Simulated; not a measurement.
**AlGaPH (triplet): correlated methods under varied settings at a displaced geometry (v2)**

What do other methods and options give for AlGaPH (triplet) at this geometry, and how long do they take?

Method: the settings change from run to run; program: unnamed code, Gaussian basis.

27 further runs of the same task are left out: 2 for a known fault of the program, 11 that didn't finish, 14 set aside as unsound or not needed.

### Step 1. The system

The geometry is a PBE0/def2-TZVP stationary point (not a proven minimum) with its atoms shifted at random (size 0.100 Å). No spin-orbit coupling is included. The filled d shell of Ga may be among the frozen orbitals whatever the setting's name suggests; the logs give the count.

4 atoms, charge 0, spin multiplicity 3.

Atoms are counted from 1 here; the program's logs count them from 0.

Bond lengths: Al1–P2 2.259 Å, Al1–Ga3 2.619 Å, Al1–H4 1.677 Å, P2–Ga3 2.262 Å, Ga3–H4 1.885 Å. Angles: P2–Al1–Ga3 54.7°, P2–Al1–H4 100.5°, Ga3–Al1–H4 45.9°, Al1–P2–Ga3 70.8°, Al1–Ga3–P2 54.5°, Al1–Ga3–H4 39.7°, P2–Ga3–H4 94.2°, Al1–H4–Ga3 94.5°.

Geometry (Å):

```
Al    0.0875    1.0156    1.4786
P    -0.0773   -1.1626    0.9033
Ga   -0.0007    0.0984   -0.9729
H     0.0824    1.7329   -0.0367
```

### Step 2. CCSD on ROHF/cc-pVDZ

in.yaml reads:

```yaml
crystal:
  periodic: [false, false, false]
  atoms:
    - {symbol: Al, position_ang: [0.087541, 1.015575, 1.478642]}
    - {symbol: P, position_ang: [-0.077334, -1.162603, 0.903277]}
    - {symbol: Ga, position_ang: [-0.000713, 0.098415, -0.972949]}
    - {symbol: H, position_ang: [0.082395, 1.732887, -0.036729]}
basis:
  gaussian: {orbitals: cc-pVDZ}
magnetization: {spin_polarized: false, initial_magnetization: 2}
hamiltonian: {pseudopotentials: {relativity: none}}
correlation: {method: ccsd, electrons: valence}
scf: {omitted_lower_state_checks: [cluster_reference]}
```

Run with:

```console
dft run in.yaml --threads 1 --pin off --events-out ev --progress --plain --max-ram 2393MiB
```

The program printed (excerpt; [...] marks lines left out):

```text
Functional definition: HF
  name "HF"
  cite "Fock, Z. Phys. 61, 126 (1930) doi:10.1007/BF01340294"
  parent pbe
[...]
740 factors; integrals over basis functions are off by at most 9.5e-4 eV
[...]
mean field -68203.05458079 eV, -2506.4160261531 hartree, gradient 2.8e-6 eV, S^2 2.000000; 6 other end points of the search recorded, 0 dependent functions left out
19 core orbitals not correlated: weight in the atoms' cores, before any rotation towards them, 1.000 or more for the frozen orbitals, at most 0.000 for the correlated occupied ones
reference -68203.05458079 eV, -2506.4160261531 hartree; 12, 10 occupied and 37, 39 virtual orbitals, 740 factors
second order -6.35196558 eV of doubles, -0.08254959 eV of singles
cycle   1  -6.78963103 eV  change   -3.5e-1 eV  update   1.1e-1
[...]
cycle  12  -7.19282732 eV  change    7.2e-6 eV  update   2.5e-5
Total energy: -68210.24740811 eV, -2506.6803576817 hartree
Checks for a lower state left out: cluster_reference
```

It took 6.5 s on 1 thread of Arm Neoverse V2, shared host.

From the report: correlation -7.1928 eV; T1 0.028; largest double amplitude 0.07.

### Step 3. BCCD on ROHF/cc-pVDZ

in.yaml, as its differences from that of step 2:

```diff
@@ -10,4 +10,3 @@
 magnetization: {spin_polarized: false, initial_magnetization: 2}
-hamiltonian: {pseudopotentials: {relativity: none}}
-correlation: {method: ccsd, electrons: valence}
-scf: {omitted_lower_state_checks: [cluster_reference]}
+correlation: {method: bccd, electrons: outside_noble_gas}
+output: {forces: true}
```

The command is unchanged.

The program printed (excerpt; [...] marks lines left out):

```text
Functional definition: HF
  name "HF"
  cite "Fock, Z. Phys. 61, 126 (1930) doi:10.1007/BF01340294"
  parent pbe
[...]
740 factors; integrals over basis functions are off by at most 9.5e-4 eV
[...]
mean field -68203.05458079 eV, -2506.4160261531 hartree, gradient 2.8e-6 eV, S^2 2.000000; 11 other end points of the search recorded, 0 dependent functions left out
[...]
determinant -68203.05458079 eV, -2506.4160261531 hartree, with singles and doubles -68209.70550461 eV, -2506.6604430954 hartree
determinant -68202.20763232 eV, -2506.3849013710 hartree, with singles and doubles -68208.57625531 eV, -2506.6189439492 hartree
determinant -68201.56009436 eV, -2506.3611047898 hartree, with singles and doubles -68208.14609344 eV, -2506.6031357920 hartree
determinant -68201.42454300 eV, -2506.3561233695 hartree, with singles and doubles -68208.18222203 eV, -2506.6044634933 hartree
[...]
24 core orbitals not correlated: weight in the atoms' cores, before any rotation towards them, 0.998 or more for the frozen orbitals, at most 0.002 for the correlated occupied ones
reference -68203.05458079 eV, -2506.4160261531 hartree; 7, 5 occupied and 37, 39 virtual orbitals, 740 factors
second order -5.81834370 eV of doubles, -0.07778411 eV of singles
cycle   1  -6.63503759 eV  change    1.6e-2 eV  update   2.2e-2
[...]
cycle  16  -6.63922441 eV  change    2.7e-7 eV  update   7.6e-7
[...]
Total energy: -68209.69380519 eV, -2506.6600131498 hartree
Atom 0 at     0.087541     1.015575     1.478642 Å, force     0.008193     0.309734     0.586294 eV/Å
Atom 1 at    -0.077334    -1.162603     0.903277 Å, force    -0.036998    -0.883251     0.374862 eV/Å
Atom 2 at    -0.000713     0.098415    -0.972949 Å, force    -0.019446     0.115984    -0.634136 eV/Å
Atom 3 at     0.082395     1.732887    -0.036729 Å, force     0.048252     0.457533    -0.327020 eV/Å
Dipole moment:     0.027255     0.413233    -0.157352 e Å
```

Wall time 26 s (1 thread of Arm Neoverse V2, shared host).

From the report: correlation -6.6392 eV; largest double amplitude 0.07.

### Step 4. HF/6-31G

in.yaml, as its differences from that of step 3:

```diff
@@ -8,5 +8,5 @@
 basis:
-  gaussian: {orbitals: cc-pVDZ}
+  gaussian: {orbitals: 6-31G}
 magnetization: {spin_polarized: false, initial_magnetization: 2}
-correlation: {method: bccd, electrons: outside_noble_gas}
-output: {forces: true}
+hamiltonian: {xc: hf}
+output: {orbitals: {seedname: orbitals}}
```

Same command.

The program printed:

```text
Functional definition: HF
  name "HF"
  cite "Fock, Z. Phys. 61, 126 (1930) doi:10.1007/BF01340294"
  parent pbe
  exchange = exact_x
  correlation = 0
560 factors; integrals over basis functions are off by at most 1.8e-4 eV
mean field evaluation 1: about -68190.7065 eV, gradient 1.5e1 eV
mean field evaluation 2: about -68190.7683 eV, gradient 1.5e1 eV
mean field evaluation 4: about -68192.4614 eV, gradient 2.0e0 eV
mean field evaluation 8: about -68192.5916 eV, gradient 5.2e-1 eV
mean field evaluation 16: about -68116.5418 eV, gradient 2.0e2 eV
mean field evaluation 32: about -68189.3882 eV, gradient 3.0e0 eV
mean field evaluation 64: about -68190.4292 eV, gradient 7.8e0 eV
mean field -68192.60518801 eV, -2506.0320180514 hartree, gradient 5.5e-5 eV, S^2 2.000000; 3 other end points of the search recorded, 0 dependent functions left out
reference -68192.60518801 eV, -2506.0320180514 hartree; 31, 29 occupied and 26, 28 virtual orbitals, 560 factors
Total energy: -68192.60518801 eV, -2506.0320180514 hartree
```

Wall time 1.8 s (1 thread of Arm Neoverse V2, shared host).

### Step 5. BCCD(T) on ROHF/6-31G*

in.yaml, as its differences from that of step 4:

```diff
@@ -8,5 +8,5 @@
 basis:
-  gaussian: {orbitals: 6-31G}
+  gaussian: {orbitals: "6-31G*"}
 magnetization: {spin_polarized: false, initial_magnetization: 2}
-hamiltonian: {xc: hf}
-output: {orbitals: {seedname: orbitals}}
+correlation: {method: bccd_t, electrons: outside_noble_gas}
+output: {forces: true}
```

The command is unchanged.

The program printed (excerpt; [...] marks lines left out):

```text
Functional definition: HF
  name "HF"
  cite "Fock, Z. Phys. 61, 126 (1930) doi:10.1007/BF01340294"
  parent pbe
[...]
673 factors; integrals over basis functions are off by at most 9.4e-4 eV
[...]
mean field -68195.34497439 eV, -2506.1327033438 hartree, gradient 2.0e-6 eV, S^2 2.000000; 8 other end points of the search recorded, 0 dependent functions left out
[...]
determinant -68195.34497439 eV, -2506.1327033438 hartree, with singles and doubles -68201.60705302 eV, -2506.3628304890 hartree
determinant -68194.51054331 eV, -2506.1020385672 hartree, with singles and doubles -68200.49732334 eV, -2506.3220486752 hartree
determinant -68193.88340183 eV, -2506.0789915430 hartree, with singles and doubles -68200.06547426 eV, -2506.3061785145 hartree
24 core orbitals not correlated: weight in the atoms' cores, before any rotation towards them, 0.999 or more for the frozen orbitals, at most 0.002 for the correlated occupied ones
reference -68195.34497439 eV, -2506.1327033438 hartree; 7, 5 occupied and 44, 46 virtual orbitals, 673 factors
second order -5.44070978 eV of doubles, -0.07632318 eV of singles
cycle   1  -6.24331492 eV  change    1.9e-2 eV  update   2.4e-2
[...]
cycle  17  -6.24810021 eV  change    8.2e-8 eV  update   5.2e-7
perturbative correction -0.39585927 eV, -0.0145475598 hartree
[...]
Total energy: -68201.98893386 eV, -2506.3768643510 hartree
Atom 0 at     0.087541     1.015575     1.478642 Å, force    -0.009533     0.039872     0.461063 eV/Å
Atom 1 at    -0.077334    -1.162603     0.903277 Å, force    -0.021387    -0.658995     0.343242 eV/Å
Atom 2 at    -0.000713     0.098415    -0.972949 Å, force    -0.020842     0.031735    -0.450195 eV/Å
Atom 3 at     0.082395     1.732887    -0.036729 Å, force     0.051762     0.587388    -0.354110 eV/Å
Dipole moment:     0.026126     0.411002    -0.118231 e Å
```

Wall time 31 s (1 thread of Arm Neoverse V2, shared host); peak memory 0.37 GiB.

From the report: correlation -6.6440 eV; largest double amplitude 0.09.

### Step 6. BCCD(T) on ROHF/cc-pVDZ

in.yaml, as its differences from that of step 5:

```diff
@@ -8,5 +8,5 @@
 basis:
-  gaussian: {orbitals: "6-31G*"}
+  gaussian: {orbitals: cc-pVDZ}
 magnetization: {spin_polarized: false, initial_magnetization: 2}
 correlation: {method: bccd_t, electrons: outside_noble_gas}
-output: {forces: true}
+accuracy: high
```

The command is unchanged.

The program printed (excerpt; [...] marks lines left out):

```text
Functional definition: HF
  name "HF"
  cite "Fock, Z. Phys. 61, 126 (1930) doi:10.1007/BF01340294"
  parent pbe
[...]
1485 factors; integrals over basis functions are off by at most 4.4e-9 eV
[...]
mean field -68203.05476419 eV, -2506.4160328931 hartree, gradient 2.4e-8 eV, S^2 2.000000; 11 other end points of the search recorded, 0 dependent functions left out
[...]
determinant -68203.05476419 eV, -2506.4160328931 hartree, with singles and doubles -68209.70569416 eV, -2506.6604500613 hartree
determinant -68202.20781987 eV, -2506.3849082633 hartree, with singles and doubles -68208.57645208 eV, -2506.6189511802 hartree
determinant -68201.56027621 eV, -2506.3611114728 hartree, with singles and doubles -68208.14628467 eV, -2506.6031428197 hartree
determinant -68201.42472698 eV, -2506.3561301303 hartree, with singles and doubles -68208.18242134 eV, -2506.6044708178 hartree
determinant -68199.75772338 eV, -2506.2948688779 hartree, with singles and doubles -68206.68872060 eV, -2506.5495783279 hartree
determinant -68199.67288281 eV, -2506.2917510447 hartree, with singles and doubles -68206.52487384 eV, -2506.5435570707 hartree
24 core orbitals not correlated: weight in the atoms' cores, before any rotation towards them, 0.998 or more for the frozen orbitals, at most 0.002 for the correlated occupied ones
reference -68203.05476419 eV, -2506.4160328931 hartree; 7, 5 occupied and 37, 39 virtual orbitals, 1485 factors
second order -5.81837824 eV of doubles, -0.07778427 eV of singles
cycle   1  -6.63504416 eV  change    1.6e-2 eV  update   2.2e-2
[...]
cycle  30  -6.63923063 eV  change   3.7e-10 eV  update   1.2e-9
perturbative correction -0.39709943 eV, -0.0145931348 hartree
Total energy: -68210.09109425 eV, -2506.6746132532 hartree
```

It took 32 s on 1 thread of Arm Neoverse V2, shared host; peak memory 0.34 GiB.

From the report: correlation -7.0363 eV; largest double amplitude 0.07.

### Step 7. MRCISD+Q(8,5)/STO-3G

in.yaml, as its differences from that of step 6:

```diff
@@ -8,5 +8,5 @@
 basis:
-  gaussian: {orbitals: cc-pVDZ}
+  gaussian: {orbitals: STO-3G, fitting: {mean_field: def2-universal-jkfit}}
 magnetization: {spin_polarized: false, initial_magnetization: 2}
-correlation: {method: bccd_t, electrons: outside_noble_gas}
+correlation: {method: fic_mrcisd_q, electrons: valence, active_space: {window: {electrons: 8, orbitals: 5}, states: [{multiplicity: 3, weights: [0.5, 0.5, 1, 1]}], root: 0}}
 accuracy: high
```

Launched as before.

The program printed:

```text
Functional definition: HF
  name "HF"
  cite "Fock, Z. Phys. 61, 126 (1930) doi:10.1007/BF01340294"
  parent pbe
  exchange = exact_x
  correlation = 0
540 factors; integrals over basis functions are off by at most 1.6e-2 eV
mean field evaluation 1: about -67407.2327 eV, gradient 1.6e1 eV
mean field evaluation 2: about -67409.1944 eV, gradient 1.4e1 eV
mean field evaluation 4: about -67411.4913 eV, gradient 9.6e0 eV
mean field evaluation 8: about -67412.5968 eV, gradient 1.0e1 eV
mean field evaluation 16: about -67414.5317 eV, gradient 8.0e-3 eV
mean field evaluation 32: about -67414.4552 eV, gradient 7.3e-1 eV
mean field evaluation 64: about -67412.6112 eV, gradient 6.4e0 eV
mean field evaluation 96: about -67414.4374 eV, gradient 3.6e-1 eV
mean field -67414.53182812 eV, -2477.4383494727 hartree, gradient 1.8e-8 eV, S^2 2.000000; 13 other end points of the search recorded, 0 dependent functions left out
[... 1 line left out ...]
state -67414.52675538 eV, -2477.4381630527 hartree
state -67414.50088960 eV, -2477.4372125027 hartree
state -67414.42597633 eV, -2477.4344594911 hartree
state -67414.38299364 eV, -2477.4328799063 hartree
contracted CI cycle   1: correlation 0.00000000 eV, 0.0000000000 hartree, residual 1.05e1 eV
contracted CI cycle   2: correlation -3.32371907 eV, -0.1221444229 hartree, residual 2.25e0 eV
contracted CI cycle   3: correlation -3.51952018 eV, -0.1293399810 hartree, residual 6.90e-1 eV
contracted CI cycle   4: correlation -3.53914335 eV, -0.1300611194 hartree, residual 2.78e-1 eV
contracted CI cycle   5: correlation -3.54251436 eV, -0.1301850015 hartree, residual 1.16e-1 eV
contracted CI cycle   6: correlation -3.54306176 eV, -0.1302051182 hartree, residual 5.41e-2 eV
contracted CI cycle   7: correlation -3.54321505 eV, -0.1302107514 hartree, residual 3.39e-2 eV
contracted CI cycle   8: correlation -3.54327127 eV, -0.1302128175 hartree, residual 2.24e-2 eV
contracted CI cycle   9: correlation -3.54329082 eV, -0.1302135357 hartree, residual 1.47e-2 eV
contracted CI cycle  10: correlation -3.54329793 eV, -0.1302137972 hartree, residual 8.34e-3 eV
contracted CI cycle  11: correlation -3.54330039 eV, -0.1302138876 hartree, residual 4.31e-3 eV
contracted CI cycle  12: correlation -3.54330102 eV, -0.1302139109 hartree, residual 2.38e-3 eV
contracted CI cycle  13: correlation -3.54330119 eV, -0.1302139169 hartree, residual 1.33e-3 eV
contracted CI cycle  14: correlation -3.54330125 eV, -0.1302139191 hartree, residual 7.70e-4 eV
contracted CI cycle  15: correlation -3.54330127 eV, -0.1302139200 hartree, residual 4.52e-4 eV
contracted CI cycle  16: correlation -3.54330128 eV, -0.1302139204 hartree, residual 3.18e-4 eV
contracted CI cycle  17: correlation -3.54330129 eV, -0.1302139205 hartree, residual 1.86e-4 eV
contracted CI cycle  18: correlation -3.54330129 eV, -0.1302139205 hartree, residual 9.45e-5 eV
contracted CI cycle  19: correlation -3.54330129 eV, -0.1302139205 hartree, residual 5.59e-5 eV
contracted CI cycle  20: correlation -3.54330129 eV, -0.1302139206 hartree, residual 3.11e-5 eV
contracted CI cycle  21: correlation -3.54330129 eV, -0.1302139206 hartree, residual 1.59e-5 eV
contracted CI cycle  22: correlation -3.54330129 eV, -0.1302139206 hartree, residual 8.81e-6 eV
contracted CI cycle  23: correlation -3.54330129 eV, -0.1302139206 hartree, residual 5.35e-6 eV
contracted CI cycle  24: correlation -3.54330129 eV, -0.1302139206 hartree, residual 2.89e-6 eV
state -67414.52675538 eV, -2477.4381630527 hartree; corrected -67418.56262308 eV, -2477.5864784550 hartree
contracted CI cycle   1: correlation 0.00000000 eV, 0.0000000000 hartree, residual 1.06e1 eV
contracted CI cycle   2: correlation -3.32442189 eV, -0.1221702512 hartree, residual 2.26e0 eV
contracted CI cycle   3: correlation -3.52157160 eV, -0.1294153692 hartree, residual 6.93e-1 eV
contracted CI cycle   4: correlation -3.54138953 eV, -0.1301436649 hartree, residual 2.80e-1 eV
contracted CI cycle   5: correlation -3.54481480 eV, -0.1302695413 hartree, residual 1.16e-1 eV
[... 190 lines left out ...]
contracted CI cycle  13: correlation -4.07968149 eV, -0.1499255295 hartree, residual 3.73e-2 eV
contracted CI cycle  14: correlation -4.07976363 eV, -0.1499285482 hartree, residual 3.14e-2 eV
contracted CI cycle  15: correlation -4.07981495 eV, -0.1499304342 hartree, residual 2.97e-2 eV
contracted CI cycle  16: correlation -4.07985696 eV, -0.1499319778 hartree, residual 2.73e-2 eV
contracted CI cycle  17: correlation -4.07989248 eV, -0.1499332830 hartree, residual 1.98e-2 eV
contracted CI cycle  18: correlation -4.07991261 eV, -0.1499340230 hartree, residual 1.36e-2 eV
contracted CI cycle  19: correlation -4.07992189 eV, -0.1499343641 hartree, residual 8.53e-3 eV
contracted CI cycle  20: correlation -4.07992545 eV, -0.1499344950 hartree, residual 5.91e-3 eV
contracted CI cycle  21: correlation -4.07992702 eV, -0.1499345524 hartree, residual 4.33e-3 eV
contracted CI cycle  22: correlation -4.07992768 eV, -0.1499345768 hartree, residual 2.55e-3 eV
contracted CI cycle  23: correlation -4.07992794 eV, -0.1499345861 hartree, residual 1.56e-3 eV
contracted CI cycle  24: correlation -4.07992806 eV, -0.1499345906 hartree, residual 1.17e-3 eV
contracted CI cycle  25: correlation -4.07992812 eV, -0.1499345930 hartree, residual 8.04e-4 eV
contracted CI cycle  26: correlation -4.07992816 eV, -0.1499345943 hartree, residual 6.01e-4 eV
contracted CI cycle  27: correlation -4.07992818 eV, -0.1499345953 hartree, residual 6.30e-4 eV
contracted CI cycle  28: correlation -4.07992821 eV, -0.1499345961 hartree, residual 6.38e-4 eV
contracted CI cycle  29: correlation -4.07992823 eV, -0.1499345968 hartree, residual 5.79e-4 eV
contracted CI cycle  30: correlation -4.07992825 eV, -0.1499345976 hartree, residual 5.87e-4 eV
contracted CI cycle  31: correlation -4.07992827 eV, -0.1499345985 hartree, residual 5.78e-4 eV
contracted CI cycle  32: correlation -4.07992829 eV, -0.1499345992 hartree, residual 4.56e-4 eV
contracted CI cycle  33: correlation -4.07992830 eV, -0.1499345996 hartree, residual 3.45e-4 eV
contracted CI cycle  34: correlation -4.07992831 eV, -0.1499345998 hartree, residual 2.60e-4 eV
contracted CI cycle  35: correlation -4.07992831 eV, -0.1499345999 hartree, residual 1.80e-4 eV
contracted CI cycle  36: correlation -4.07992831 eV, -0.1499346000 hartree, residual 1.31e-4 eV
contracted CI cycle  37: correlation -4.07992831 eV, -0.1499346000 hartree, residual 9.88e-5 eV
contracted CI cycle  38: correlation -4.07992831 eV, -0.1499346000 hartree, residual 7.42e-5 eV
contracted CI cycle  39: correlation -4.07992831 eV, -0.1499346000 hartree, residual 5.28e-5 eV
contracted CI cycle  40: correlation -4.07992831 eV, -0.1499346000 hartree, residual 3.65e-5 eV
contracted CI cycle  41: correlation -4.07992831 eV, -0.1499346000 hartree, residual 2.44e-5 eV
contracted CI cycle  42: correlation -4.07992831 eV, -0.1499346000 hartree, residual 1.81e-5 eV
contracted CI cycle  43: correlation -4.07992831 eV, -0.1499346000 hartree, residual 1.51e-5 eV
contracted CI cycle  44: correlation -4.07992831 eV, -0.1499346000 hartree, residual 1.26e-5 eV
contracted CI cycle  45: correlation -4.07992831 eV, -0.1499346000 hartree, residual 1.24e-5 eV
contracted CI cycle  46: correlation -4.07992831 eV, -0.1499346000 hartree, residual 1.37e-5 eV
contracted CI cycle  47: correlation -4.07992831 eV, -0.1499346000 hartree, residual 1.43e-5 eV
contracted CI cycle  48: correlation -4.07992831 eV, -0.1499346000 hartree, residual 1.16e-5 eV
contracted CI cycle  49: correlation -4.07992831 eV, -0.1499346000 hartree, residual 8.66e-6 eV
contracted CI cycle  50: correlation -4.07992831 eV, -0.1499346000 hartree, residual 7.08e-6 eV
state -67411.06329274 eV, -2477.3108831484 hartree; corrected -67415.84306493 eV, -2477.4865365363 hartree
state -67414.52675538 eV, -2477.4381630527 hartree; corrected -67418.56262308 eV, -2477.5864784550 hartree
state -67414.50088960 eV, -2477.4372125027 hartree; corrected -67418.53983738 eV, -2477.5856410961 hartree
state -67414.42597633 eV, -2477.4344594911 hartree; corrected -67418.48036299 eV, -2477.5834554528 hartree
state -67414.38299364 eV, -2477.4328799063 hartree; corrected -67418.45911483 eV, -2477.5826745971 hartree
1 active orbitals were swapped for others, from the solution at -67412.24500258 eV, -2477.3543101840 hartree to that at -67413.65547648 eV, -2477.4061441437 hartree; typed "places" are swapped only where nearly empty or full, and so, without "given_window_search", are "orbital_numbers", "shells" and a window whose orbitals a file names under [Active]
1 active orbitals were swapped for others, from the solution at -67413.65547810 eV, -2477.4061442034 hartree to that at -67414.44028511 eV, -2477.4349853288 hartree; typed "places" are swapped only where nearly empty or full, and so, without "given_window_search", are "orbital_numbers", "shells" and a window whose orbitals a file names under [Active]
Total energy: -67418.56262308 eV, -2477.5864784550 hartree
```

Run time: 18 s. Hardware: 1 thread of Arm Neoverse V2, shared host.

From the report: 25 determinants; active occupations (of the averaged states) 1.83, 1.83, 1.67, 1.67, 1.00.

(Continued in part 2 of 2.)
